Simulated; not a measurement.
# WSe2: Ge on a W site, part 2 of 4

Aim: put Ge on a W site into a supercell of WSe2 (P-3m1 host), relax it, and see where its spin, its levels and any extra charge sit.

DFT PBE, scalar-relativistic, plane waves, PAW. Earlier steps stand in the parts before.

## 3. Relaxing the defect cell

Atoms within 3.2 Å of the site are nudged at random by about 0.03 Å, and the nearest get small starting moments, so that symmetry and spin can break.

Contents of input.yaml:

```yaml
crystal:
  lattice:
    - [9.95356, 0.0, 0.0]
    - [-4.97678, 8.620036, 0.0]
    - [0.0, 0.0, 24.068519]
  atoms:
    - { symbol: Ge, position: [0.2250332324, 0.1189101584, 0.1408034684], spin: 0.5 }
    - { symbol: W, position: [0.222222, 0.444444, 0.141538] }
    - { symbol: W, position: [0.222222, 0.777778, 0.141538] }
    - { symbol: W, position: [0.555556, 0.111111, 0.141538] }
    - { symbol: W, position: [0.555556, 0.444444, 0.141538] }
    - { symbol: W, position: [0.555556, 0.777778, 0.141538] }
    - { symbol: W, position: [0.888889, 0.111111, 0.141538] }
    - { symbol: W, position: [0.888889, 0.444444, 0.141538] }
    - { symbol: W, position: [0.888889, 0.777778, 0.141538] }
    - { symbol: W, position: [0.111111, 0.222222, 0.858462] }
    - { symbol: W, position: [0.111111, 0.555556, 0.858462] }
    - { symbol: W, position: [0.111111, 0.888889, 0.858462] }
    - { symbol: W, position: [0.444444, 0.222222, 0.858462] }
    - { symbol: W, position: [0.444444, 0.555556, 0.858462] }
    - { symbol: W, position: [0.444444, 0.888889, 0.858462] }
    - { symbol: W, position: [0.777778, 0.222222, 0.858462] }
    - { symbol: W, position: [0.777778, 0.555556, 0.858462] }
    - { symbol: W, position: [0.777778, 0.888889, 0.858462] }
    - { symbol: Se, position: [0.1082344536, 0.2198102382, 0.2107758681], spin: 0.5 }
    - { symbol: Se, position: [0.111111, 0.555556, 0.210594] }
    - { symbol: Se, position: [0.1122106057, 0.8908266444, 0.2115197734], spin: 0.5 }
    - { symbol: Se, position: [0.4480395731, 0.2190738939, 0.2100107966], spin: 0.5 }
    - { symbol: Se, position: [0.444444, 0.555556, 0.210594] }
    - { symbol: Se, position: [0.444444, 0.888889, 0.210594] }
    - { symbol: Se, position: [0.777778, 0.222222, 0.210594] }
    - { symbol: Se, position: [0.777778, 0.555556, 0.210594] }
    - { symbol: Se, position: [0.777778, 0.888889, 0.210594] }
    - { symbol: Se, position: [0.222222, 0.111111, 0.927562] }
    - { symbol: Se, position: [0.222222, 0.444444, 0.927562] }
    - { symbol: Se, position: [0.222222, 0.777778, 0.927562] }
    - { symbol: Se, position: [0.555556, 0.111111, 0.927562] }
    - { symbol: Se, position: [0.555556, 0.444444, 0.927562] }
    - { symbol: Se, position: [0.555556, 0.777778, 0.927562] }
    - { symbol: Se, position: [0.888889, 0.111111, 0.927562] }
    - { symbol: Se, position: [0.888889, 0.444444, 0.927562] }
    - { symbol: Se, position: [0.888889, 0.777778, 0.927562] }
    - { symbol: Se, position: [0.1119353922, 0.2253771564, 0.069984784], spin: 0.5 }
    - { symbol: Se, position: [0.111111, 0.555556, 0.072438] }
    - { symbol: Se, position: [0.1098718519, 0.8870456025, 0.0728170326], spin: 0.5 }
    - { symbol: Se, position: [0.4472132073, 0.2239697628, 0.0720296666], spin: 0.5 }
    - { symbol: Se, position: [0.444444, 0.555556, 0.072438] }
    - { symbol: Se, position: [0.444444, 0.888889, 0.072438] }
    - { symbol: Se, position: [0.777778, 0.222222, 0.072438] }
    - { symbol: Se, position: [0.777778, 0.555556, 0.072438] }
    - { symbol: Se, position: [0.777778, 0.888889, 0.072438] }
    - { symbol: Se, position: [0.222222, 0.111111, 0.789406] }
    - { symbol: Se, position: [0.222222, 0.444444, 0.789406] }
    - { symbol: Se, position: [0.222222, 0.777778, 0.789406] }
    - { symbol: Se, position: [0.555556, 0.111111, 0.789406] }
    - { symbol: Se, position: [0.555556, 0.444444, 0.789406] }
    - { symbol: Se, position: [0.555556, 0.777778, 0.789406] }
    - { symbol: Se, position: [0.888889, 0.111111, 0.789406] }
    - { symbol: Se, position: [0.888889, 0.444444, 0.789406] }
    - { symbol: Se, position: [0.888889, 0.777778, 0.789406] }
magnetization:
  spin_polarized: true
basis:
  ecutwfc: 420
  fft_grid_basis: typed
kpoints:
  mp_grid: { grid: [3, 3, 1] }
hamiltonian:
  xc: pbe
  pseudopotentials: { kind: paw }
scf:
  occupations: { method: gaussian, width: 0.05 }
output:
  forces: true
  stress: false
  eigenvalues: false
  bader: false
  write_density: false
  volumetric_format: npy
  populations: true
relax:
  adjacent_minimum: "off"
  max_steps: 30
  f_tol: 0.05
```

Started as:

```
$ dft run input.yaml --threads 8 --pin off --max-ram 16384MiB --backend cpu --events-out ev --progress --plain --runs-dir out
```

Standard output:

```text
settings of this run that can trade accuracy for cost: output.eigenvalues: false. Do not mix this run's numbers with those of runs without the same settings; the input reference describes each key
Warning: RAYON_NUM_THREADS=8 ignored (pool sized by the plan → 8); use --threads N
Engine: dft, x86_64-unknown-linux-gnu
Pseudopotentials: kind: paw
Pseudopotential: Ge, paw, valence charge 14, recommended cutoff 420 eV (normal), Ge.paw
Pseudopotential: W, paw, valence charge 14, recommended cutoff 420 eV (normal), W.paw
Pseudopotential: Se, paw, valence charge 16, recommended cutoff 420 eV (normal), Se.paw
Functional definition: PBE
  parameter kappa = 0.804
  parameter beta = 0.06672455060314922
  exchange = pbe_x(kappa = kappa, mu = beta*pi^2/3)
  correlation = pbe_c(beta = beta)
Crystal: 54 atoms, lattice volume = 2065.080 Å³
Basis set: ecut = 420 eV, 40437 PW (Γ), exchange–correlation on 144×144×324 points (8 copies of the dense FFT grid, shifted against one another)
Bands: 499, of which v1, the nominal top of the filled ones, is band 414 counted from 1 (413 counted from 0)
Symmetry: 1 space group operations
Space group: P1 (ITA 1), of the structure as read, at distance tolerance 1.3e-4 Å
Magnetic group: BNS 1.1 (UNI 1), of the structure as read, at distance tolerance 1.3e-4 Å
k-points: 5 of 9 (time reversal used)
Non-local potential: Ge, projectors of the file, l = 0: 2, l = 1: 2, l = 2: 3, l = 3: 1
Non-local potential: W, projectors of the file, l = 0: 3, l = 1: 2, l = 2: 2, l = 3: 1
Non-local potential: Se, projectors of the file, l = 0: 2, l = 1: 2, l = 2: 3, l = 3: 1
PAW form: soft (Blöchl's): semilocal exchange-correlation on the pseudo side does not see the compensation charge
PAW one-centre angular grid: Ge, 590 points (default); XC on 64 Gauss nodes
PAW one-centre angular grid: W, 590 points (default); XC on 64 Gauss nodes
PAW one-centre angular grid: Se, 590 points (default); XC on 64 Gauss nodes
Starting moments: Σ|m| = 3.5 μB on 7 of 54 sites
Initial wavefunctions: pseudopotential atomic-orbital guess
Functional: x = pbe(κ = 0.804, μ = 0.2195149727645171), c = pbe(β = 0.06672455060314922)
iter 1 solved again at ethr=2.31e-3 eV; its pass at ethr=3.10e-3 eV (dr2=1.91e1 eV) is discarded
SCF iter   1: F=—  HF=-377750.973178 eV  |F-HF|=—  |Δ(HF+E_count)|=         —  Δρ=1.23e-2 (↑1.23e-2 ↓1.22e-2)  dr2=1.94e1  dr2_m=1.25e-1  M=1.020 μB ∫|m|=1.296 μB  β_m=0.30  ethr=2.31e-3  ⟨swp⟩=1.2  Hψ=25337  notcnv=0
Mixer restart at iter 1: flushing history
preconditioner: auto → LDOS  [metal: Δε(μ)=0.054 eV  Ē_g=8.872 eV  σ=0.050 eV  W_gap=0.46  n_scr=472 (ndim 8)  ℏωp=14.7 eV  f_vac=0.448  D(μ)=23.81/eV (n_scr^D=94)]
spin=Collinear: LDOS preconditioning applied to the charge; magnetization (m = ρ↑ − ρ↓) channel mixes plain (no charge-response kernel on spin).
SCF iter   2: F=—  HF=-377748.863871 eV  |F-HF|=—  |Δ(HF+E_count)|=    2.11e0  Δρ=8.44e-3 (↑8.44e-3 ↓8.17e-3)  dr2=5.99e0  dr2_m=9.06e-2  M=0.657 μB ∫|m|=0.965 μB  β_m=0.43  ethr=2.31e-3  ⟨swp⟩=2.2  Hψ=11668  notcnv=0  defer=56
SCF iter   3: F=—  HF=-377749.963320 eV  |F-HF|=—  |Δ(HF+E_count)|=    1.10e0  Δρ=5.31e-3 (↑5.31e-3 ↓4.97e-3)  dr2=7.28e0  dr2_m=2.55e-2  M=0.347 μB ∫|m|=0.577 μB  β_m=0.34  ethr=7.24e-4  ⟨swp⟩=3.0  Hψ=7366  notcnv=0  defer=788
SCF iter   4: F=—  HF=-377749.287157 eV  |F-HF|=—  |Δ(HF+E_count)|=   6.76e-1  Δρ=3.04e-3 (↑3.04e-3 ↓2.61e-3)  dr2=1.40e0  dr2_m=1.71e-2  M=0.294 μB ∫|m|=0.499 μB  β_m=0.35  ethr=7.24e-4  ⟨swp⟩=2.0  Hψ=6487  notcnv=0  defer=794
SCF iter   5: F=—  HF=-377749.360875 eV  |F-HF|=—  |Δ(HF+E_count)|=   7.37e-2  Δρ=2.03e-3 (↑2.03e-3 ↓1.78e-3)  dr2=1.19e0  dr2_m=6.70e-3  M=0.217 μB ∫|m|=0.361 μB  β_m=0.28  ethr=1.69e-4  ⟨swp⟩=2.2  Hψ=6184  notcnv=0  defer=792
SCF iter   6: F=—  HF=-377749.272293 eV  |F-HF|=—  |Δ(HF+E_count)|=   8.86e-2  Δρ=9.88e-4 (↑9.88e-4 ↓7.83e-4)  dr2=7.85e-2  dr2_m=2.33e-3  M=0.195 μB ∫|m|=0.290 μB  β_m=0.47  ethr=1.43e-4  ⟨swp⟩=2.0  Hψ=5759  notcnv=0  defer=792
SCF iter   7: F=—  HF=-377749.295145 eV  |F-HF|=—  |Δ(HF+E_count)|=         —  Δρ=4.21e-4 (↑4.21e-4 ↓4.01e-4)  dr2=3.21e-2  dr2_m=5.80e-4  M=0.137 μB ∫|m|=0.169 μB  β_m=0.47  ethr=9.49e-6  ⟨swp⟩=2.0  Hψ=7038  notcnv=0  defer=792
SCF iter   8: F=—  HF=-377749.310012 eV  |F-HF|=—  |Δ(HF+E_count)|=   1.49e-2  Δρ=6.02e-4 (↑5.91e-4 ↓6.02e-4)  dr2=1.42e-1  dr2_m=1.38e-4  M=0.120 μB ∫|m|=0.142 μB  β_m=0.47  ethr=3.87e-6  ⟨swp⟩=2.0  Hψ=7200  notcnv=0  defer=792
SCF iter   9: F=—  HF=-377749.296200 eV  |F-HF|=—  |Δ(HF+E_count)|=   1.38e-2  Δρ=1.65e-4 (↑1.25e-4 ↓1.65e-4)  dr2=1.99e-3  dr2_m=1.09e-4  M=0.116 μB ∫|m|=0.137 μB  β_m=0.53  ethr=3.87e-6  ⟨swp⟩=2.0  Hψ=6218  notcnv=0  defer=792
SCF iter  10: F=—  HF=-377749.296791 eV  |F-HF|=—  |Δ(HF+E_count)|=   5.91e-4  Δρ=1.03e-4 (↑6.76e-5 ↓1.03e-4)  dr2=9.09e-4  dr2_m=4.28e-5  M=0.101 μB ∫|m|=0.118 μB  β_m=0.50  ethr=2.40e-7  ⟨swp⟩=2.1  Hψ=6467  notcnv=0  defer=792
SCF iter  11: F=—  HF=-377749.296871 eV  |F-HF|=—  |Δ(HF+E_count)|=   8.05e-5  Δρ=6.36e-5 (↑4.10e-5 ↓6.36e-5)  dr2=4.35e-4  dr2_m=2.15e-5  M=0.088 μB ∫|m|=0.103 μB  β_m=0.47  ethr=1.10e-7  ⟨swp⟩=2.0  Hψ=6354  notcnv=0  defer=792
SCF iter  12: F=—  HF=-377749.296987 eV  |F-HF|=—  |Δ(HF+E_count)|=   1.16e-4  Δρ=6.90e-5 (↑5.89e-5 ↓6.90e-5)  dr2=1.18e-3  dr2_m=1.65e-5  M=0.080 μB ∫|m|=0.094 μB  β_m=0.33  ethr=5.25e-8  ⟨swp⟩=2.0  Hψ=6429  notcnv=0  defer=792  recentre
SCF iter  13: F=—  HF=-377749.296905 eV  |F-HF|=—  |Δ(HF+E_count)|=   8.21e-5  Δρ=4.04e-5 (↑2.79e-5 ↓4.04e-5)  dr2=1.26e-4  dr2_m=1.40e-5  M=0.075 μB ∫|m|=0.089 μB  β_m=0.30  ethr=5.25e-8  ⟨swp⟩=2.0  Hψ=6208  notcnv=0  defer=792
SCF iter  14: F=—  HF=-377749.296930 eV  |F-HF|=—  |Δ(HF+E_count)|=   2.53e-5  Δρ=2.72e-5 (↑2.52e-5 ↓2.72e-5)  dr2=5.13e-5  dr2_m=1.03e-5  M=0.065 μB ∫|m|=0.078 μB  β_m=0.26  ethr=1.52e-8  ⟨swp⟩=2.0  Hψ=6350  notcnv=0  defer=792
SCF iter  15: F=—  HF=-377749.296945 eV  |F-HF|=—  |Δ(HF+E_count)|=   1.50e-5  Δρ=2.37e-5 (↑2.37e-5 ↓1.93e-5)  dr2=1.14e-5  dr2_m=7.93e-6  M=0.057 μB ∫|m|=0.069 μB  β_m=0.29  ethr=6.19e-9  ⟨swp⟩=2.1  Hψ=6695  notcnv=0  defer=792
SCF iter  16: F=—  HF=-377749.296955 eV  |F-HF|=—  |Δ(HF+E_count)|=   9.22e-6  Δρ=2.16e-5 (↑2.16e-5 ↓1.71e-5)  dr2=5.09e-6  dr2_m=6.47e-6  M=0.052 μB ∫|m|=0.063 μB  β_m=0.44  ethr=1.38e-9  ⟨swp⟩=3.0  Hψ=7168  notcnv=0  defer=792
SCF iter  17: F=—  HF=-377749.296967 eV  |F-HF|=—  |Δ(HF+E_count)|=   1.23e-5  Δρ=1.88e-5 (↑1.88e-5 ↓1.53e-5)  dr2=1.22e-5  dr2_m=4.72e-6  M=0.046 μB ∫|m|=0.055 μB  β_m=0.49  ethr=6.15e-10  ⟨swp⟩=2.9  Hψ=8290  notcnv=0  defer=792
SCF iter  18: F=—  HF=-377749.296987 eV  |F-HF|=—  |Δ(HF+E_count)|=   2.02e-5  Δρ=1.75e-5 (↑1.75e-5 ↓1.50e-5)  dr2=5.18e-5  dr2_m=2.09e-6  M=0.032 μB ∫|m|=0.038 μB  β_m=0.36  ethr=6.15e-10  ⟨swp⟩=1.0  Hψ=15250  notcnv=0  recentre
SCF iter  19: F=—  HF=-377749.296990 eV  |F-HF|=—  |Δ(HF+E_count)|=   3.14e-6  Δρ=1.17e-5 (↑1.17e-5 ↓1.05e-5)  dr2=2.00e-5  dr2_m=1.10e-6  M=0.023 μB ∫|m|=0.029 μB  β_m=0.29  ethr=6.15e-10  ⟨swp⟩=3.0  Hψ=10229  notcnv=0
SCF iter  20: F=-377749.296993 eV  HF=-377749.296993 eV  |F-HF|=4.60e-7  |Δ(HF+E_count)|=   2.68e-6  Δρ=7.50e-6 (↑7.50e-6 ↓6.93e-6)  dr2=3.11e-6  dr2_m=4.49e-7  M=0.013 μB ∫|m|=0.019 μB  ethr=6.15e-10  ⟨swp⟩=3.0  Hψ=10223  notcnv=0
WARN: the starting moments were not kept: the SCF closed with an absolute magnetisation of 1.8e-2 μB, where they sum to 3.5 μB in size (7 sites). That is at most 0.1 of that sum. Measured as dr2_m measures the in/out step, that magnetisation stands 1.3e-5 eV from none, at or under the dr2_threshold of 6.3e-5 eV: it is no larger than a step whose dr2_m would equal this threshold. The system may hold no moment; this SCF shows only that its start led to no more than that. To try another start: raise the starting moments (crystal.atoms[].spin, magnetization.per_species, magnetization.initial_magnetization, or on a non-collinear deck that types none of these the spinor_matrix: blocks that start its atoms; where the total moment is fixed, keep their sum and leave initial_magnetization as it is; typed ones take the place of any that the run laid by itself, positive ones on a crystal's lanthanoids without a Hubbard term where scf.initial_density.shell_occupations: [] is typed) or, if the notice of its spin-set hold's release reads "site moments contracting" or "site moments show no strong build", lengthen the hold (scf.mixing.spin_hold: { on: { confirm: 4 } }). Each may lead to a state that holds a moment. A second SCF, from the converged charge density, with the starting moments and any scf.initial_density.shell_occupations laid on it anew, would have followed, and was not run: the deck does not ask for one (magnetization.retry_lost_moments is false, the default). To let it run, set magnetization.retry_lost_moments: true and run the deck again, where that key's refused combinations let it; where memory then withholds it, that run's warning says so.
SCF 1 converged in 20 iterations: F = -377749.296993 eV  dr2 = 3.11e-6
relax step   1: F+E_penalty+E_count = -377749.29699336 eV  Δ(F+E_penalty+E_count) = +0.000e0 eV  max|allowed force component| = 1.304e0 eV/Å  Δτ_max = 0.0000 Å  (20 SCF iters, dr2 threshold 6.25e-5 eV, accepted)
[... 69 lines left out ...]
relax step   2: F+E_penalty+E_count = -377749.60712979 eV  Δ(F+E_penalty+E_count) = -3.101e-1 eV  max|allowed force component| = 5.708e-1 eV/Å  Δτ_max = 0.1949 Å  (41 SCF iters, dr2 threshold 1.00e-4 eV, accepted)
[... 113 lines left out ...]
relax step   4: F+E_penalty+E_count = -377749.98634598 eV  Δ(F+E_penalty+E_count) = -2.837e-2 eV  max|allowed force component| = 2.057e-2 eV/Å  Δτ_max = 0.0675 Å  (38 SCF iters, accepted)
[... 41 lines left out ...]
relax step   5: F+E_penalty+E_count = -377750.00018361 eV  Δ(F+E_penalty+E_count) = -1.384e-2 eV  max|allowed force component| = 3.638e-2 eV/Å  Δτ_max = 0.0699 Å  (33 SCF iters, accepted)
[... 2 lines left out ...]
spin=Collinear: LDOS preconditioning applied to the charge; magnetization (m = ρ↑ − ρ↓) channel mixes plain (no charge-response kernel on spin).
[... 15 lines left out ...]
Step cancelled. What follows is not a result of the run: it is the report of the last solve that finished, which converged after 33 SCF iterations.
Magnetization: 0.0002 μB (414.0001 up, 413.9999 down)
Absolute magnetization: 0.0004 μB (∫|ρ↑−ρ↓|, with the PAW one-centre terms)
Spin contamination: 0.0000 ħ² per cell (⟨S²⟩ above its minimum at these occupations)
Per-site moments (μB) at R_I (Å): [(1.1086998631006069e-6, 1.0594953851943243), (-1.7192433517079084e-5, 1.038922579265521), (2.9506592433492287e-5, 1.0389517696426784), (3.132486545707708e-5, 1.0388986220266474), (-1.7489365289274484e-5, 1.0388992190045787), (4.9757255655016256e-6, 1.0509104443188138), (2.910500126649962e-5, 1.0389634334695856), (3.684659331706019e-8, 1.0582070587809151), (2.671548325230197e-5, 1.0389888070942643), (1.6313109267195926e-9, 1.0507194743322763), (1.1192060632364182e-8, 1.050747323637617), (7.466539680903976e-8, 1.050726797425022), (6.463381825568561e-9, 1.050721785363182), (-7.800013638034861e-9, 1.050671207901965), (2.7415437896648605e-8, 1.050673083226567), (4.6563759866121376e-8, 1.0507465108820793), (6.963920030301659e-9, 1.0507484610796025), (2.691969701065907e-8, 1.0506719100094684), (2.9090654248655654e-6, 1.053429096888063), (8.885689352652314e-7, 1.039049211111847), (-1.4862481684408126e-6, 1.0533727341599826), (2.7204388137368953e-6, 1.0531541766191697), (9.829751281336888e-7, 1.0509104443188138), (2.868976775021896e-6, 1.050938975706467), (2.680631833015098e-7, 1.0391441643999253), (9.058910448416057e-7, 1.0391006445901156), (2.766716227056173e-6, 1.050948350476619), (1.5425478539042134e-8, 1.0508820293103627), (3.551181498753102e-8, 1.0507194743322763), (9.996196323076068e-9, 1.050726797425022), (8.351890892107267e-10, 1.050721785363182), (3.666936879496984e-8, 1.050722281706464), (3.908735441715411e-9, 1.0508272357541402), (1.6191227547903977e-9, 1.050722866868877), (1.5045978157768735e-8, 1.0507469208286422), (1.2175166320556808e-8, 1.0507276434781494), (3.2998164983194293e-6, 1.0524795472069794), (9.116672684351802e-7, 1.038922579265521), (-1.2979939470227872e-6, 1.052446047958829), (3.1012693463486123e-6, 1.0522347266499463), (1.030061373802207e-6, 1.050925918328234), (2.852592960372302e-6, 1.0509271816070296), (2.684798811352659e-7, 1.0388986220266474), (9.295377708782254e-7, 1.0388992190045787), (2.7541161354061457e-6, 1.0509451292327514), (2.71285651962997e-9, 1.0507694147995987), (8.900805032475728e-9, 1.0506719383295402), (9.030990958322663e-10, 1.0506732516192823), (1.2924539061410172e-9, 1.050673083226567), (8.876457691622662e-9, 1.050671207901965), (-8.645632994310542e-10, 1.0507657685861302), (1.4932088108557197e-9, 1.0506729978327625), (3.8909967899722074e-9, 1.0507927595330606), (9.717351198164552e-10, 1.0506719100094684)]
Free energy (F): -377750.000184 eV
Harris-Foulkes:  -377750.000184 eV  (|F-HF|=1.63e-9)
Internal energy: -377749.968059 eV  (E = F + TS)
E sigma→0 (E₀):  -377749.984121 eV
Entropy (-TS):   -0.032124 eV (-0.595 meV/atom)
Fermi energy:    4.623333 eV
--- Per-component energies (eV) ---
  E_band       = -21951.150144
  E_kinetic    = 12046.373932
  E_local      = -682654.531309  (includes V_loc(G=0)·N_el)
  E_nonlocal   = -21000.332574
  E_hartree    = 335948.355637
  E_xc         = -8372.472969
  E_vxc        = -7668.955696  (∫ρ·V_xc dr)
  E_paw        = -216396.791510  (= ΣΔE_a)
  E_vpaw       = 5429.612399  (= ΣTr[D̂ρ^β])
  E_aug_tail   = -0.022109  (compensation charges beyond the density's cutoff)
  E_ewald      = 202679.452844
  E_smearing   = -0.032124  (= −TS)
  E_closure    = 0.000000  (closes the sum)
  Σ components = -377750.000184   (vs F -377750.000184, Δ=0.00e0)
--- Forces (eV/Å), atoms counted from 1 ---
  atom   1  Ge     0.00017771     0.02420630    -0.00846524
  atom   2  W      0.01605010    -0.02838253     0.00403076
  atom   3  W     -0.01874158     0.02476201     0.00905138
  atom   4  W     -0.03638491     0.00005734     0.00605953
  atom   5  W     -0.01432889    -0.02928526     0.00579476
  atom   6  W     -0.00290977     0.00102917     0.00526673
  atom   7  W      0.03588041    -0.00057118     0.00337589
  atom   8  W     -0.00121295     0.00480604     0.00259260
  atom   9  W      0.01725115     0.02274570     0.00882600
  atom  10  W      0.00009597    -0.00005382    -0.00239738
  atom  11  W      0.00067795     0.00037960    -0.00436755
  atom  12  W      0.00002447     0.00008135    -0.00242132
  atom  13  W     -0.00016005    -0.00005805    -0.00231614
  atom  14  W     -0.00012869     0.00179064    -0.00208842
  atom  15  W      0.00158397    -0.00090950    -0.00279377
  atom  16  W      0.00002920    -0.00057804    -0.00425844
  atom  17  W     -0.00061524     0.00033501    -0.00454886
  atom  18  W     -0.00171593    -0.00080737    -0.00257878
  atom  19  Se    -0.01694709     0.00536540     0.00612945
  atom  20  Se    -0.00043815     0.00455358     0.00772459
  atom  21  Se     0.00065407    -0.02280515     0.01167224
  atom  22  Se     0.01530529     0.00382153     0.00741103
  atom  23  Se     0.00145054    -0.00097030     0.00497753
  atom  24  Se    -0.00060057     0.00097139     0.00367695
  atom  25  Se     0.00010438    -0.00136096     0.00650307
  atom  26  Se     0.00040607     0.00393275     0.00618810
  atom  27  Se     0.00100452    -0.00100356     0.00416519
  atom  28  Se     0.00002615    -0.00016970    -0.00272119
  atom  29  Se    -0.00093819     0.00039895    -0.00279384
  atom  30  Se    -0.00055040    -0.00092968    -0.00252170
  atom  31  Se     0.00083214     0.00056821    -0.00279347
  atom  32  Se     0.00112175     0.00035897    -0.00274738
  atom  33  Se     0.00003032     0.00000893    -0.00150590
  atom  34  Se    -0.00074217     0.00046807    -0.00285188
  atom  35  Se    -0.00001680     0.00027624    -0.00496833
  atom  36  Se     0.00057269    -0.00098211    -0.00252673
  atom  37  Se    -0.01879555     0.00359802    -0.00411003
  atom  38  Se     0.00017307     0.00231292    -0.00145027
  atom  39  Se     0.00057302    -0.02237918    -0.01077202
  atom  40  Se     0.01857549     0.00332775    -0.00579073
  atom  41  Se     0.00126293    -0.00004306     0.00160074
  atom  42  Se    -0.00036109     0.00053600     0.00044955
  atom  43  Se     0.00032406    -0.00096687    -0.00061120
  atom  44  Se     0.00104175     0.00201064    -0.00039640
  atom  45  Se     0.00045309    -0.00042667     0.00120203
  atom  46  Se    -0.00001838     0.00001186    -0.00187811
  atom  47  Se    -0.00076911    -0.00058744    -0.00239392
  atom  48  Se    -0.00099711    -0.00037604    -0.00251082
  atom  49  Se    -0.00014849     0.00100094    -0.00241823
  atom  50  Se     0.00075805    -0.00056960    -0.00236691
  atom  51  Se     0.00003769    -0.00009978    -0.00296618
  atom  52  Se     0.00014184     0.00097422    -0.00239698
  atom  53  Se    -0.00003020    -0.00000440    -0.00247904
  atom  54  Se     0.00093017    -0.00036644    -0.00249513
  max |Σ_I F_I| component: 4.19e-6 eV/Å
End of that report.
Error: SIGTERM received: cancelled by the caller after 16 completed SCF iterations
```

Wall time 44 min (8 threads of Intel Xeon 6975P-C (Granite Rapids), shared host).

```
step  energy from step 1 (eV)  largest force component (eV/Å)
   1                    0.000                           1.304
   2                   -0.310                           0.571
   3                   -0.661                           0.171
   4                   -0.689                           0.021
   5                   -0.703                           0.036
```


(Continued in part 3 of 4.)
